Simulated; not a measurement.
**SiGe2H (doublet): PBE, r2SCAN, PBE0, B3LYP, wB97M-V, B2PLYP, PBE-QIDH, RPA-PBE over vertical spin and charge gaps, cc-pVTZ**

How well do these functionals follow the top wave-function level for SiGe2H (doublet) over vertical spin and charge gaps?

Computed with an electronic-structure code, Gaussian basis. Level: cc-pVTZ, all electrons in the functionals, frozen cores in the correlation of double hybrids and RPA.

Plan: PBE, r2SCAN, PBE0, B3LYP, wB97M-V, B2PLYP, PBE-QIDH, RPA-PBE, at charge 0, doublet; charge 0, quartet; charge 1, singlet; charge 1, triplet (not every functional at every point).

3 further runs of the same task are left out: 3 set aside as unsound or not needed.

**1. The geometry**

The geometry is a PBE0/def2-TZVP stationary point (not a proven minimum). No spin-orbit coupling is included. The filled d shell of Ge may be among the frozen orbitals whatever the setting's name suggests; the logs give the count.

4 atoms, charge 0, spin multiplicity 2.

Atoms are counted from 1 here; the program's logs count them from 0.

Bond lengths: Ge1–Si2 2.395 Å, Ge1–Ge3 2.530 Å, Si2–Ge3 2.211 Å, Si2–H4 1.493 Å. Angles: Si2–Ge1–Ge3 53.3°, Ge1–Si2–Ge3 66.5°, Ge1–Si2–H4 128.2°, Ge3–Si2–H4 165.3°, Ge1–Ge3–Si2 60.2°.

Coordinates:

```xyz
4

Ge    0.0000   -0.2544    1.3073
Si    0.0000    1.5798   -0.2325
Ge    0.0000   -0.3986   -1.2185
H     0.0000    3.0408    0.0736
```

No dispersion term is added; wB97M-V holds VV10 nonlocal correlation. B3LYP takes the VWN-RPA correlation.

The geometry shown and the zero of energy belong to the point charge 0, doublet. The yardstick, UCCSD(T), and other wave-function levels (R restricted, U unrestricted, valence and pair active spaces) come from earlier runs.

**2. PBE, charge 0, doublet**

The input, in.yaml:

```yaml
crystal:
  periodic: [false, false, false]
  atoms:
    - {symbol: Ge, position_ang: [0.000000, -0.254406, 1.307346]}
    - {symbol: Si, position_ang: [0.000000, 1.579840, -0.232472]}
    - {symbol: Ge, position_ang: [0.000000, -0.398617, -1.218485]}
    - {symbol: H, position_ang: [0.000000, 3.040813, 0.073648]}
basis:
  gaussian: {orbitals: cc-pVTZ}
magnetization: {spin_polarized: true, initial_magnetization: 1}
hamiltonian: {xc: {name: PBE}}
output: {orbitals: {seedname: orbitals}}
```

On the command line:

```bash
> dft run in.yaml --threads 2 --pin off --events-out ev --progress --plain --max-ram 24576MiB --backend cuda --devices 0, --max-vram 18GiB
```

The program printed, cut to the lines that bear on the results:

```text
Functional definition: PBE
  name "PBE"
  cite "Perdew, Burke & Ernzerhof, Phys. Rev. Lett. 77, 3865 (1996) doi:10.1103/PhysRevLett.77.3865"
  parent pbe
[...]
1049 factors; their error is unknown
[...]
mean field -120910.37456036 eV, -4443.3743090976 hartree, gradient 4.4e-5 eV, S^2 0.754281; 6 other end points of the search recorded, 0 dependent functions left out
reference -120910.37459186 eV, -4443.3743102553 hartree; 40, 39 occupied and 94, 95 virtual orbitals, 1049 factors
Total energy: -120910.37459186 eV, -4443.3743102553 hartree
```

Wall time 9.5 s (1 × H100 (card shared with other runs) with 2 threads of AMD EPYC 7R13, shared host); peak host memory 0.8 GiB.

From the report: ⟨S²⟩ of the determinant 0.754 (pure doublet: 0.75).

**3. PBE, charge 0, quartet**

Edit in.yaml of step 2 so:

```diff
@@ -9,3 +9,3 @@
   gaussian: {orbitals: cc-pVTZ}
-magnetization: {spin_polarized: true, initial_magnetization: 1}
+magnetization: {spin_polarized: true, initial_magnetization: 3}
 hamiltonian: {xc: {name: PBE}}
```

Launched as before.

The program printed, cut to the lines that bear on the results:

```text
Functional definition: PBE
  name "PBE"
  cite "Perdew, Burke & Ernzerhof, Phys. Rev. Lett. 77, 3865 (1996) doi:10.1103/PhysRevLett.77.3865"
  parent pbe
[...]
1049 factors; their error is unknown
[...]
mean field -120908.42175027 eV, -4443.3025446506 hartree, gradient 1.5e-5 eV, S^2 3.757356; 11 other end points of the search recorded, 0 dependent functions left out
reference -120908.42178396 eV, -4443.3025458889 hartree; 41, 38 occupied and 93, 96 virtual orbitals, 1049 factors
Total energy: -120908.42178396 eV, -4443.3025458889 hartree
```

Wall time 5.5 s (1 × H100 (card shared with other runs) with 2 threads of AMD EPYC 7R13, shared host); peak host memory 0.8 GiB.

From the report: ⟨S²⟩ of the determinant 3.757 (pure quartet: 3.75).

From charge 0, doublet: +45.0 kcal/mol.

**4. PBE, charge 1, singlet**

Edit in.yaml of step 3 so:

```diff
@@ -9,3 +9,4 @@
   gaussian: {orbitals: cc-pVTZ}
-magnetization: {spin_polarized: true, initial_magnetization: 3}
+total_charge: 1
+magnetization: {spin_polarized: true, initial_magnetization: 0}
 hamiltonian: {xc: {name: PBE}}
```

On the command line:

```bash
> dft run in.yaml --threads 1 --pin off --events-out ev --progress --plain --max-ram 4096MiB --backend cpu
```

The program printed, cut to the lines that bear on the results:

```text
Functional definition: PBE
  name "PBE"
  cite "Perdew, Burke & Ernzerhof, Phys. Rev. Lett. 77, 3865 (1996) doi:10.1103/PhysRevLett.77.3865"
  parent pbe
[...]
1049 factors; their error is unknown
[...]
mean field -120902.57534020 eV, -4443.0876930434 hartree, gradient 1.8e-5 eV, S^2 0.718079; 12 other end points of the search recorded, 0 dependent functions left out
reference -120902.57537593 eV, -4443.0876943563 hartree; 39, 39 occupied and 95, 95 virtual orbitals, 1049 factors
Total energy: -120902.57537593 eV, -4443.0876943563 hartree
```

Run time: 36 s. Hardware: 1 thread of AMD EPYC 7R13, shared host; peak memory 0.38 GiB.

From the report: ⟨S²⟩ of the determinant 0.718 (pure singlet: 0.00). The determinant is far from a pure spin state, so its energy mixes those of several spin states (harmless only where they are near-degenerate, as at dissociation).

From charge 0, doublet: +179.9 kcal/mol.

**5. PBE, charge 1, triplet**

Edit in.yaml of step 4 so:

```diff
@@ -10,3 +10,3 @@
 total_charge: 1
-magnetization: {spin_polarized: true, initial_magnetization: 0}
+magnetization: {spin_polarized: true, initial_magnetization: 2}
 hamiltonian: {xc: {name: PBE}}
```

On the command line:

```bash
> dft run in.yaml --threads 2 --pin off --events-out ev --progress --plain --max-ram 24576MiB --backend cuda --devices 0, --max-vram 18GiB
```

The program printed, cut to the lines that bear on the results:

```text
Functional definition: PBE
  name "PBE"
  cite "Perdew, Burke & Ernzerhof, Phys. Rev. Lett. 77, 3865 (1996) doi:10.1103/PhysRevLett.77.3865"
  parent pbe
[...]
1049 factors; their error is unknown
[...]
mean field -120902.52877724 eV, -4443.0859818862 hartree, gradient 3.4e-5 eV, S^2 2.006922; 5 other end points of the search recorded, 0 dependent functions left out
reference -120902.52881397 eV, -4443.0859832358 hartree; 40, 38 occupied and 94, 96 virtual orbitals, 1049 factors
Total energy: -120902.52881397 eV, -4443.0859832358 hartree
```

Run time: 6 s. Hardware: 1 × H100 (card shared with other runs) with 2 threads of AMD EPYC 7R13, shared host; peak host memory 0.79 GiB.

From the report: ⟨S²⟩ of the determinant 2.007 (pure triplet: 2.00).

From charge 0, doublet: +180.9 kcal/mol.

**6. r2SCAN, charge 0, doublet**

Edit in.yaml of step 5 so:

```diff
@@ -9,5 +9,4 @@
   gaussian: {orbitals: cc-pVTZ}
-total_charge: 1
-magnetization: {spin_polarized: true, initial_magnetization: 2}
-hamiltonian: {xc: {name: PBE}}
-output: {orbitals: {seedname: orbitals}}
+magnetization: {spin_polarized: true, initial_magnetization: 1}
+hamiltonian: {xc: {name: r2SCAN}}
+output: {forces: true}
```

Same command.

The program printed:

```text
Functional definition: r2SCAN
  name "r2SCAN"
  cite "Furness, Kaplan, Ning, Perdew & Sun, J. Phys. Chem. Lett. 11, 8208 (2020) doi:10.1021/acs.jpclett.0c02405"
  cite "Furness, Kaplan, Ning, Perdew & Sun, J. Phys. Chem. Lett. 11, 9248 (2020) doi:10.1021/acs.jpclett.0c03077"
  parent r2scan
  parameter k0 = 0.174
  parameter k1 = 0.065
  parameter a1 = 4.9479
  exchange = r2scan_x(k0 = k0, k1 = k1, a1 = a1)
  correlation = r2scan_c
1049 factors; their error is unknown
mean field evaluation 1: about -120928.5627 eV, gradient 1.6e1 eV
mean field evaluation 2: about -120927.0240 eV, gradient 2.1e1 eV
mean field evaluation 4: about -120930.0279 eV, gradient 2.2e0 eV
mean field evaluation 8: about -120930.0649 eV, gradient 1.4e-1 eV
mean field evaluation 16: about -120930.0386 eV, gradient 2.4e-3 eV
mean field evaluation 32: about -120930.0361 eV, gradient 1.8e-1 eV
mean field evaluation 64: about -120930.0034 eV, gradient 1.3e0 eV
mean field -120930.03862726 eV, -4444.0969502277 hartree, gradient 4.7e-5 eV, S^2 0.761143; 8 other end points of the search recorded, 0 dependent functions left out
the calculation of the forces begins
reference -120930.03864030 eV, -4444.0969507066 hartree; 40, 39 occupied and 94, 95 virtual orbitals, 1049 factors
Total energy: -120930.03864030 eV, -4444.0969507066 hartree
Atom 0 at     0.000000    -0.254406     1.307346 Å, force     0.000000    -0.044605     0.010213 eV/Å
Atom 1 at     0.000000     1.579840    -0.232472 Å, force    -0.000000     0.024351    -0.092041 eV/Å
Atom 2 at     0.000000    -0.398617    -1.218485 Å, force     0.000000    -0.021850     0.039271 eV/Å
Atom 3 at     0.000000     3.040813     0.073648 Å, force    -0.000000     0.042105     0.042557 eV/Å
Dipole moment:    -0.000000     0.133860    -0.043544 e Å
```

Wall time 7.5 s (1 × H100 (card shared with other runs) with 2 threads of AMD EPYC 7R13, shared host); peak host memory 0.84 GiB.

From the report: ⟨S²⟩ of the determinant 0.761 (pure doublet: 0.75).

**7. r2SCAN, charge 0, quartet**

Edit in.yaml of step 6 so:

```diff
@@ -9,4 +9,3 @@
   gaussian: {orbitals: cc-pVTZ}
-magnetization: {spin_polarized: true, initial_magnetization: 1}
+magnetization: {spin_polarized: true, initial_magnetization: 3}
 hamiltonian: {xc: {name: r2SCAN}}
-output: {forces: true}
```

The command is unchanged.

The program printed, cut to the lines that bear on the results:

```text
Functional definition: r2SCAN
  name "r2SCAN"
  cite "Furness, Kaplan, Ning, Perdew & Sun, J. Phys. Chem. Lett. 11, 8208 (2020) doi:10.1021/acs.jpclett.0c02405"
  cite "Furness, Kaplan, Ning, Perdew & Sun, J. Phys. Chem. Lett. 11, 9248 (2020) doi:10.1021/acs.jpclett.0c03077"
  parent r2scan
[...]
1049 factors; their error is unknown
[...]
mean field -120928.16042797 eV, -4444.0279276766 hartree, gradient 9.3e-6 eV, S^2 3.774885; 14 other end points of the search recorded, 0 dependent functions left out
reference -120928.16044147 eV, -4444.0279281727 hartree; 41, 38 occupied and 93, 96 virtual orbitals, 1049 factors
Total energy: -120928.16044147 eV, -4444.0279281727 hartree
```

Run time: 8 s. Hardware: 1 × H100 (card shared with other runs) with 2 threads of AMD EPYC 7R13, shared host; peak host memory 0.86 GiB.

From the report: ⟨S²⟩ of the determinant 3.775 (pure quartet: 3.75).

From charge 0, doublet: +43.3 kcal/mol.

**8. r2SCAN, charge 1, singlet**

Edit in.yaml of step 7 so:

```diff
@@ -9,3 +9,4 @@
   gaussian: {orbitals: cc-pVTZ}
-magnetization: {spin_polarized: true, initial_magnetization: 3}
+total_charge: 1
+magnetization: {spin_polarized: true, initial_magnetization: 0}
 hamiltonian: {xc: {name: r2SCAN}}
```

On the command line:

```bash
> dft run in.yaml --threads 1 --pin off --events-out ev --progress --plain --max-ram 4096MiB --backend cpu
```

The program printed, cut to the lines that bear on the results:

```text
Functional definition: r2SCAN
  name "r2SCAN"
  cite "Furness, Kaplan, Ning, Perdew & Sun, J. Phys. Chem. Lett. 11, 8208 (2020) doi:10.1021/acs.jpclett.0c02405"
  cite "Furness, Kaplan, Ning, Perdew & Sun, J. Phys. Chem. Lett. 11, 9248 (2020) doi:10.1021/acs.jpclett.0c03077"
  parent r2scan
[...]
1049 factors; their error is unknown
[...]
mean field -120922.18184555 eV, -4443.8082188254 hartree, gradient 1.9e-5 eV, S^2 0.854789; 15 other end points of the search recorded, 0 dependent functions left out
reference -120922.18185989 eV, -4443.8082193523 hartree; 39, 39 occupied and 95, 95 virtual orbitals, 1049 factors
Total energy: -120922.18185989 eV, -4443.8082193523 hartree
```

Wall time 1.8 min (1 thread of AMD EPYC 7R13, shared host); peak memory 0.43 GiB.

From the report: ⟨S²⟩ of the determinant 0.855 (pure singlet: 0.00). The determinant is far from a pure spin state, so its energy mixes those of several spin states (harmless only where they are near-degenerate, as at dissociation).

From charge 0, doublet: +181.2 kcal/mol.

**9. r2SCAN, charge 1, triplet**

Edit in.yaml of step 8 so:

```diff
@@ -10,3 +10,3 @@
 total_charge: 1
-magnetization: {spin_polarized: true, initial_magnetization: 0}
+magnetization: {spin_polarized: true, initial_magnetization: 2}
 hamiltonian: {xc: {name: r2SCAN}}
```

On the command line:

```bash
> dft run in.yaml --threads 2 --pin off --events-out ev --progress --plain --max-ram 24576MiB --backend cuda --devices 0, --max-vram 18GiB
```

The program printed, cut to the lines that bear on the results:

```text
Functional definition: r2SCAN
  name "r2SCAN"
  cite "Furness, Kaplan, Ning, Perdew & Sun, J. Phys. Chem. Lett. 11, 8208 (2020) doi:10.1021/acs.jpclett.0c02405"
  cite "Furness, Kaplan, Ning, Perdew & Sun, J. Phys. Chem. Lett. 11, 9248 (2020) doi:10.1021/acs.jpclett.0c03077"
  parent r2scan
[...]
1049 factors; their error is unknown
[...]
mean field -120922.13614994 eV, -4443.8065395424 hartree, gradient 3.1e-5 eV, S^2 2.014479; 7 other end points of the search recorded, 0 dependent functions left out
reference -120922.13616447 eV, -4443.8065400764 hartree; 40, 38 occupied and 94, 96 virtual orbitals, 1049 factors
Total energy: -120922.13616447 eV, -4443.8065400764 hartree
```

Wall time 5.5 s (1 × H100 (card shared with other runs) with 2 threads of AMD EPYC 7R13, shared host); peak host memory 0.84 GiB.

From the report: ⟨S²⟩ of the determinant 2.014 (pure triplet: 2.00).

From charge 0, doublet: +182.2 kcal/mol.

**10. PBE0, charge 0, doublet**

Edit in.yaml of step 9 so:

```diff
@@ -9,4 +9,4 @@
   gaussian: {orbitals: cc-pVTZ}
-total_charge: 1
-magnetization: {spin_polarized: true, initial_magnetization: 2}
-hamiltonian: {xc: {name: r2SCAN}}
+magnetization: {spin_polarized: true, initial_magnetization: 1}
+hamiltonian: {xc: {name: PBE0}}
+output: {forces: true, orbitals: {seedname: orbitals}}
```

Same command.

The program printed:

```text
Functional definition: PBE0
  name "PBE0"
  cite "Adamo & Barone, J. Chem. Phys. 110, 6158 (1999) doi:10.1063/1.478522"
  cite "Perdew, Burke & Ernzerhof, Phys. Rev. Lett. 77, 3865 (1996) doi:10.1103/PhysRevLett.77.3865"
  parent pbe
  parameter a = 0.25
  parameter kappa = 0.804
  parameter beta = 0.06672455060314922
  exchange = (1 - a)*pbe_x(kappa = kappa, mu = beta*pi^2/3) + a*exact_x
  correlation = pbe_c(beta = beta)
862 factors; integrals over basis functions are off by at most 1.2e-3 eV
mean field evaluation 1: about -120912.6001 eV, gradient 1.4e1 eV
mean field evaluation 2: about -120912.0763 eV, gradient 1.5e1 eV
mean field evaluation 4: about -120913.6590 eV, gradient 1.3e0 eV
mean field evaluation 8: about -120913.7236 eV, gradient 1.4e-1 eV
mean field evaluation 16: about -120913.7239 eV, gradient 3.9e-3 eV
mean field evaluation 32: about -120913.2802 eV, gradient 3.5e0 eV
mean field -120913.72385837 eV, -4443.4973935295 hartree, gradient 2.4e-5 eV, S^2 0.758743; 4 other end points of the search recorded, 0 dependent functions left out
the calculation of the forces begins
reference -120913.72388210 eV, -4443.4973944015 hartree; 40, 39 occupied and 94, 95 virtual orbitals, 862 factors
Total energy: -120913.72388210 eV, -4443.4973944015 hartree
Atom 0 at     0.000000    -0.254406     1.307346 Å, force     0.000000    -0.032720     0.044671 eV/Å
Atom 1 at     0.000000     1.579840    -0.232472 Å, force    -0.000000     0.041454    -0.022077 eV/Å
Atom 2 at     0.000000    -0.398617    -1.218485 Å, force     0.000000    -0.038217    -0.032351 eV/Å
Atom 3 at     0.000000     3.040813     0.073648 Å, force     0.000000     0.029483     0.009757 eV/Å
Dipole moment:    -0.000000     0.122160    -0.044848 e Å
```

It took 3.9 s on 1 × H100 (card shared with other runs) with 2 threads of AMD EPYC 7R13, shared host; peak host memory 0.79 GiB.

From the report: ⟨S²⟩ of the determinant 0.759 (pure doublet: 0.75).

**11. PBE0, charge 0, quartet**

Edit in.yaml of step 10 so:

```diff
@@ -9,4 +9,4 @@
   gaussian: {orbitals: cc-pVTZ}
-magnetization: {spin_polarized: true, initial_magnetization: 1}
+magnetization: {spin_polarized: true, initial_magnetization: 3}
 hamiltonian: {xc: {name: PBE0}}
-output: {forces: true, orbitals: {seedname: orbitals}}
+output: {orbitals: {seedname: orbitals}}
```

Same command.

The program printed, cut to the lines that bear on the results:

```text
Functional definition: PBE0
  name "PBE0"
  cite "Adamo & Barone, J. Chem. Phys. 110, 6158 (1999) doi:10.1063/1.478522"
  cite "Perdew, Burke & Ernzerhof, Phys. Rev. Lett. 77, 3865 (1996) doi:10.1103/PhysRevLett.77.3865"
  parent pbe
[...]
862 factors; integrals over basis functions are off by at most 1.2e-3 eV
[...]
mean field -120911.83769105 eV, -4443.4280781589 hartree, gradient 1.6e-5 eV, S^2 3.765251; 4 other end points of the search recorded, 0 dependent functions left out
reference -120911.83771650 eV, -4443.4280790942 hartree; 41, 38 occupied and 93, 96 virtual orbitals, 862 factors
Total energy: -120911.83771650 eV, -4443.4280790942 hartree
```

It took 2.9 s on 1 × H100 (card shared with other runs) with 2 threads of AMD EPYC 7R13, shared host; peak host memory 0.79 GiB.

From the report: ⟨S²⟩ of the determinant 3.765 (pure quartet: 3.75).

From charge 0, doublet: +43.5 kcal/mol.

**12. PBE0, charge 1, singlet**

Edit in.yaml of step 11 so:

```diff
@@ -9,3 +9,4 @@
   gaussian: {orbitals: cc-pVTZ}
-magnetization: {spin_polarized: true, initial_magnetization: 3}
+total_charge: 1
+magnetization: {spin_polarized: true, initial_magnetization: 0}
 hamiltonian: {xc: {name: PBE0}}
```

On the command line:

```bash
> dft run in.yaml --threads 1 --pin off --events-out ev --progress --plain --max-ram 4096MiB --backend cpu
```

The program printed, cut to the lines that bear on the results:

```text
Functional definition: PBE0
  name "PBE0"
  cite "Adamo & Barone, J. Chem. Phys. 110, 6158 (1999) doi:10.1063/1.478522"
  cite "Perdew, Burke & Ernzerhof, Phys. Rev. Lett. 77, 3865 (1996) doi:10.1103/PhysRevLett.77.3865"
  parent pbe
[...]
862 factors; integrals over basis functions are off by at most 1.2e-3 eV
[...]
mean field -120905.88124405 eV, -4443.2091827690 hartree, gradient 1.9e-5 eV, S^2 0.797998; 10 other end points of the search recorded, 0 dependent functions left out
reference -120905.88127093 eV, -4443.2091837568 hartree; 39, 39 occupied and 95, 95 virtual orbitals, 862 factors
Total energy: -120905.88127093 eV, -4443.2091837568 hartree
```

It took 50 s on 1 thread of AMD EPYC 7R13, shared host; peak memory 0.59 GiB.

From the report: ⟨S²⟩ of the determinant 0.798 (pure singlet: 0.00). The determinant is far from a pure spin state, so its energy mixes those of several spin states (harmless only where they are near-degenerate, as at dissociation).

From charge 0, doublet: +180.9 kcal/mol.

**13. PBE0, charge 1, triplet**

Edit in.yaml of step 12 so:

```diff
@@ -10,3 +10,3 @@
 total_charge: 1
-magnetization: {spin_polarized: true, initial_magnetization: 0}
+magnetization: {spin_polarized: true, initial_magnetization: 2}
 hamiltonian: {xc: {name: PBE0}}
```

On the command line:

```bash
> dft run in.yaml --threads 2 --pin off --events-out ev --progress --plain --max-ram 24576MiB --backend cuda --devices 0, --max-vram 18GiB
```

The program printed, cut to the lines that bear on the results:

```text
Functional definition: PBE0
  name "PBE0"
  cite "Adamo & Barone, J. Chem. Phys. 110, 6158 (1999) doi:10.1063/1.478522"
  cite "Perdew, Burke & Ernzerhof, Phys. Rev. Lett. 77, 3865 (1996) doi:10.1103/PhysRevLett.77.3865"
  parent pbe
[...]
862 factors; integrals over basis functions are off by at most 1.2e-3 eV
[...]
mean field -120905.86349671 eV, -4443.2085305663 hartree, gradient 2.7e-5 eV, S^2 2.012885; 3 other end points of the search recorded, 0 dependent functions left out
reference -120905.86352427 eV, -4443.2085315792 hartree; 40, 38 occupied and 94, 96 virtual orbitals, 862 factors
Total energy: -120905.86352427 eV, -4443.2085315792 hartree
```

Wall time 5 s (1 × H100 (card shared with other runs) with 2 threads of AMD EPYC 7R13, shared host); peak host memory 0.79 GiB.

From the report: ⟨S²⟩ of the determinant 2.013 (pure triplet: 2.00).

From charge 0, doublet: +181.3 kcal/mol.

**14. B3LYP, charge 0, doublet**

Edit in.yaml of step 13 so:

```diff
@@ -9,5 +9,3 @@
   gaussian: {orbitals: cc-pVTZ}
-total_charge: 1
-magnetization: {spin_polarized: true, initial_magnetization: 2}
-hamiltonian: {xc: {name: PBE0}}
-output: {orbitals: {seedname: orbitals}}
+magnetization: {spin_polarized: true, initial_magnetization: 1}
+hamiltonian: {xc: {name: B3LYP}}
```

Launched as before.

The program printed, cut to the lines that bear on the results:

```text
Functional definition: B3LYP
  name "B3LYP"
  cite "Stephens, Devlin, Chabalowski & Frisch, J. Phys. Chem. 98, 11623 (1994) doi:10.1021/j100096a001"
  cite "Becke, Phys. Rev. A 38, 3098 (1988) doi:10.1103/PhysRevA.38.3098"
  cite "Lee, Yang & Parr, Phys. Rev. B 37, 785 (1988) doi:10.1103/PhysRevB.37.785"
  cite "Vosko, Wilk & Nusair, Can. J. Phys. 58, 1200 (1980) doi:10.1139/p80-159"
[...]
862 factors; integrals over basis functions are off by at most 1.2e-3 eV
[...]
mean field -120934.23213002 eV, -4444.2510586115 hartree, gradient 1.4e-5 eV, S^2 0.755307; 4 other end points of the search recorded, 0 dependent functions left out
reference -120934.23233931 eV, -4444.2510663027 hartree; 40, 39 occupied and 94, 95 virtual orbitals, 862 factors
Total energy: -120934.23233931 eV, -4444.2510663027 hartree
```

Wall time 4.2 s (1 × H100 (card shared with other runs) with 2 threads of AMD EPYC 7R13, shared host); peak host memory 0.78 GiB.

From the report: ⟨S²⟩ of the determinant 0.755 (pure doublet: 0.75).

[end of part 1 of 3]
